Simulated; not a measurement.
# HgPd: stress in a strained cell

Aim: deform HgPd (zz strain of +2 %) and compute stress, forces and field gradients with LAPW, PAW and all-electron datasets made for the crystal.

Method: DFT PBEsol, scalar-relativistic.

## (1) The starting structure

Symmetry: P4/mmm, No. 123, tetragonal system. Conventional cell: a = 3.030 Å, b = 3.030 Å, c = 3.692 Å, α = 90.00°, β = 90.00°, γ = 90.00°. Around Hg (site symmetry 4/mmm) lie 8 Pd at 2.83 Å and 4 Hg at 3.03 Å. Pd (site symmetry 4/mmm) has 8 Hg at 2.83 Å and 4 Pd at 3.03 Å as nearest neighbours.

Coordinates:

```xyz
2
Lattice="3.0300 0.0000 0.0000 0.0000 3.0300 0.0000 0.0000 0.0000 3.6920" Properties=species:S:1:pos:R:3 pbc="T T T"
Hg    0.0000    0.0000    0.0000
Pd    1.5150    1.5150    1.8460
```

Atoms are numbered in the order of the input: Hg1, Pd2.

## (2) After the deformation

Space group P4/mmm before, P4/mmm after.

## (3) All-electron LAPW

Input file input.yaml:

```yaml
crystal:
  lattice:
    - [3.0299525574, 0.0, 0.0]
    - [0.0, 3.0299525574, 0.0]
    - [0.0, 0.0, 3.76584]
  atoms:
    - { symbol: Hg, position: [0.0, 0.0, 0.0] }
    - { symbol: Pd, position: [0.5, 0.5, 0.5] }
kpoints:
  mp_grid: { grid: [11, 11, 9] }
  band_path:
    path:
      - [0.0, 0.0, 0.0]
      - [0.0, 0.5, 0.0]
      - [0.5, 0.5, 0.0]
      - [0.0, 0.0, 0.0]
      - [0.0, 0.0, 0.5]
      - [0.0, 0.5, 0.5]
      - [0.5, 0.5, 0.5]
      - [0.0, 0.0, 0.5]
      - [0.0, 0.5, 0.0]
    npoints: 5
scf:
  occupations: { method: fermi_dirac, width: 0.05 }
hamiltonian:
  xc: pbesol
  pseudopotentials: { kind: all_electron, lapw: { basis_error: 0.0005 } }
output:
  forces: true
  stress: true
  eigenvalues: true
```

Started as:

```bash
$ dft run input.yaml --threads 1 --pin off --max-ram 3072MiB --backend cpu --events-out ev --progress --plain --runs-dir out
```

What it wrote (excerpt; [...] marks lines left out):

```text
LAPW: plane waves up to 8.403 Å⁻¹, error target 5.0e-4 eV per atom; small_component_spin mean_spin; Pd in spheres of 1.414 Å, 28 of its electrons in bands, Dirac shells []; Hg in spheres of 1.438 Å, 44 of its electrons in bands, Dirac shells []
[...]
Pseudopotentials: kind: all_electron
Pseudopotential: Hg, LAPW, valence charge 44, Koelling and Harmon's equation, gaussian nucleus
Pseudopotential: Pd, LAPW, valence charge 28, Koelling and Harmon's equation, gaussian nucleus
Functional definition: PBEsol
[...]
Crystal: 2 atoms, lattice volume = 34.573 Å³
Basis set: ecut = 269.0423551394118 eV, 347 PW (Γ), exchange–correlation at level 2
Bands: 44, of which v1, the nominal top of the filled ones, is band 36 counted from 1 (35 counted from 0)
Symmetry: 16 space group operations
Space group: P4/mmm (ITA 123), of the structure as read, at distance tolerance 3.3e-5 Å
k-points: 105 of 1089
[...]
SCF iter   1: F=—  HF=-670926.544972 eV  |F-HF|=—  |Δ(HF+E_count)|=         —  Δρ=4.31e-2  dr2=6.92e-1  ethr=9.61e-4  ⟨swp⟩=2.1  Hψ=26853  notcnv=0
[...]
SCF iter  11: F=-670925.426701 eV  HF=-670925.426701 eV  |F-HF|=4.54e-8  |Δ(HF+E_count)|=   7.07e-8  Δρ=6.39e-6  dr2=3.19e-8  ethr=2.41e-10  ⟨swp⟩=2.0  Hψ=13254  notcnv=0
[...]
NSCF: frozen V_eff on 41 k-points
SCF converged after 11 iterations
Free energy (F): -670925.426701 eV
[...]
E sigma→0 (E₀):  -670925.424811 eV
Entropy (-TS):   -0.003780 eV (-1.890 meV/atom)
Fermi energy:    21.894481 eV
[...]
--- Forces (eV/Å), atoms counted from 1 ---
  atom   1  Hg     0.00000000     0.00000000     0.00000000
  atom   2  Pd     0.00000000     0.00000000     0.00000000
[...]
--- Stress (GPa, compression-positive) ---
       -2.664332       0.000000       0.000000
        0.000000      -2.664332       0.000000
        0.000000       0.000000      -2.772764
  P = ⅓ Tr σ = -2.7005 GPa (-27.005 kbar)
--- Band table (eV; the first three rows and the last of 105) ---
[...]
```

Wall time 67 s (1 thread of Arm Neoverse V2, shared host); peak memory 0.6 GiB.

This run gives: pressure -2.70 GPa; no gap.

## (4) Frozen-core PAW

Input file input.yaml:

```yaml
crystal:
  lattice:
    - [3.0299525574, 0.0, 0.0]
    - [0.0, 3.0299525574, 0.0]
    - [0.0, 0.0, 3.76584]
  atoms:
    - { symbol: Hg, position: [0.0, 0.0, 0.0] }
    - { symbol: Pd, position: [0.5, 0.5, 0.5] }
kpoints:
  mp_grid: { grid: [11, 11, 9] }
scf:
  occupations: { method: fermi_dirac, width: 0.05 }
hamiltonian:
  xc: pbesol
  pseudopotentials: { kind: paw }
output:
  forces: true
  stress: true
  eigenvalues: true
  efg: { contact_densities: true }
```

Started as:

```bash
$ dft run input.yaml --threads 1 --pin off --max-ram 3072MiB --backend cpu --events-out ev --progress --plain --runs-dir out
```

What it wrote (excerpt; [...] marks lines left out):

```text
Pd, Hg: output.efg is read without spin–orbit coupling, which moves field gradients at and beside such atoms by some per cent and up to a factor of two; PAW files take it under magnetization.noncollinear and magnetization.spin_orbit
[...]
Pseudopotentials: kind: paw
Pseudopotential: Hg, paw, valence charge 20, recommended cutoff 420 eV (normal)
Pseudopotential: Pd, paw, valence charge 18, recommended cutoff 420 eV (normal)
[... 1 set-up line as earlier in the session ...]
[...]
Crystal: 2 atoms, lattice volume = 34.573 Å³
Basis set: ecut = 420 eV, 645 PW (Γ), exchange–correlation on 48×48×54 points (8 copies of the dense FFT grid, shifted against one another)
Bands: 23, of which v1, the nominal top of the filled ones, is band 19 counted from 1 (18 counted from 0)
[... 2 set-up lines as earlier in the session ...]
k-points: 105 of 1089
[...]
Free energy (F): -20575.164721 eV
[...]
E sigma→0 (E₀):  -20575.162832 eV
Entropy (-TS):   -0.003778 eV (-1.889 meV/atom)
Fermi energy:    19.039067 eV
[...]
--- Forces (eV/Å), atoms counted from 1 ---
  atom   1  Hg    -0.00000000     0.00000000     0.00000000
  atom   2  Pd     0.00000000     0.00000000     0.00000000
[...]
--- Stress (GPa, compression-positive) ---
       -2.640741       0.000000       0.000000
        0.000000      -2.640741       0.000000
        0.000000       0.000000      -2.759694
  P = ⅓ Tr σ = -2.6804 GPa (-26.804 kbar)
--- PAW observables at the nuclei: V_zz in 10²¹ V/m², potentials from the cell's mean, atoms counted from 1 ---
  atom   1  Hg V_zz =    -9.336361   η = 0.0000   by run symmetry: allowed
            electrostatic potential = -16799.554348 V   contact ρ = 14111567.184749 e/Å³
  atom   2  Pd V_zz =    +2.842501   η = 0.0000   by run symmetry: allowed
            electrostatic potential = -7255.986635 V   contact ρ = 864319.216414 e/Å³
--- Band table (eV; the first three rows and the last of 105) ---
[... band rows left out ...]
[...]
```

Wall time 5.4 s (1 thread of Arm Neoverse V2, shared host); peak memory 0.41 GiB.

Read from it: pressure -2.68 GPa; no gap; Vzz Hg1 -9.34 (η = 0.00), Pd2 2.84 (η = 0.00) (10²¹ V/m²).

## (5) Datasets made for this crystal

Changes to input.yaml since step 4:

```diff
@@ -14,3 +14,3 @@
   xc: pbesol
-  pseudopotentials: { kind: paw }
+  pseudopotentials: { kind: all_electron, datasets: crystal }
 output:
```

Started as:

```bash
$ dft run input.yaml --threads 1 --pin off --max-ram 3072MiB --backend cpu --events-out ev --progress --plain --runs-dir out
```

What it wrote (excerpt; [...] marks lines left out):

```text
[...]
Pd, Hg: output.efg is read without spin–orbit coupling, which moves field gradients at and beside such atoms by some per cent and up to a factor of two; PAW files take it under magnetization.noncollinear and magnetization.spin_orbit
[...]
[... 1 set-up line as earlier in the session ...]
Pseudopotential: Hg, paw, valence charge 20, recommended cutoff 260 eV (normal), Koelling and Harmon's equation, gaussian nucleus
Pseudopotential: Pd, paw, valence charge 18, recommended cutoff 260 eV (normal), Koelling and Harmon's equation, gaussian nucleus
[... 1 set-up line as earlier in the session ...]
[...]
Crystal: 2 atoms, lattice volume = 34.573 Å³
Basis set: ecut = 260 eV, 341 PW (Γ), exchange–correlation on 32×32×40 points (8 copies of the dense FFT grid, shifted against one another)
Bands: 15, of which v1, the nominal top of the filled ones, is band 11 counted from 1 (10 counted from 0)
[...]
  atom   1  Hg    -0.00000000     0.00000000     0.00000000
  atom   2  Pd     0.00000000     0.00000000     0.00000000
[...]
--- Stress (GPa, compression-positive) ---
       -2.664605       0.000000       0.000000
        0.000000      -2.664605       0.000000
        0.000000       0.000000      -2.770629
  P = ⅓ Tr σ = -2.6999 GPa (-26.999 kbar)
  It holds what live shells' own plane waves past their cutoff add
--- PAW observables at the nuclei: V_zz in 10²¹ V/m², potentials from the cell's mean, atoms counted from 1 ---
  atom   1  Hg V_zz =    -9.325983   η = 0.0000   by run symmetry: allowed
            electrostatic potential = -16796.434993 V   contact ρ = 14102595.349203 e/Å³
  atom   2  Pd V_zz =    +2.802998   η = 0.0000   by run symmetry: allowed
            electrostatic potential = -7254.138029 V   contact ρ = 864321.496680 e/Å³
--- Band table (eV; the first three rows and the last of 105) ---
  k-point 0: bands = ["12.3094", "13.4626", "13.7817", "15.0349", "15.0349", "15.5311", "18.6037", "19.2224", "20.4488", "20.4488", "20.6090", "24.3059", "29.9093"]
[...]
```

Wall time 12 s (1 thread of Arm Neoverse V2, shared host); peak memory 0.59 GiB.

Result: pressure -2.70 GPa; no gap; Vzz Hg1 -9.33 (η = 0.00), Pd2 2.80 (η = 0.00) (10²¹ V/m²).

## (6) Side by side

Stress (GPa, compression positive):

```csv
method,xx,yy,zz,yz,xz,xy
LAPW,-2.66,-2.66,-2.77,0.00,0.00,0.00
PAW,-2.64,-2.64,-2.76,0.00,0.00,0.00
crystal datasets,-2.66,-2.66,-2.77,0.00,0.00,0.00
```

| method | pressure (GPa) | Vzz Hg1 (10²¹ V/m²) | Vzz Pd2 (10²¹ V/m²) | SCF cycles, all passes |
| --- | --- | --- | --- | --- |
| LAPW | -2.70 | – | – | 11 |
| PAW | -2.68 | -9.34 | 2.84 | 7 |
| crystal datasets | -2.70 | -9.33 | 2.80 | 9 |

## (7) Summary of results

| quantity | value |
| --- | --- |
| pressure | LAPW -2.70, PAW -2.68, crystal datasets -2.70 GPa |
| largest shear or deviatoric stress (LAPW) | 0.07 GPa |

The largest part of the stress beyond the pressure is 0.07 GPa in size, in the zz component; the atoms are carried along and not relaxed. No run of the undeformed cell stands beside it, so the pressure holds what the given cell had before the change. PAW: stress within 0.02 GPa of LAPW. Crystal datasets: stress within 0.01 GPa of LAPW. Spin-orbit coupling is left out, though the cell holds Hg; in elements this heavy it can shift bands and gaps by tenths of an eV.
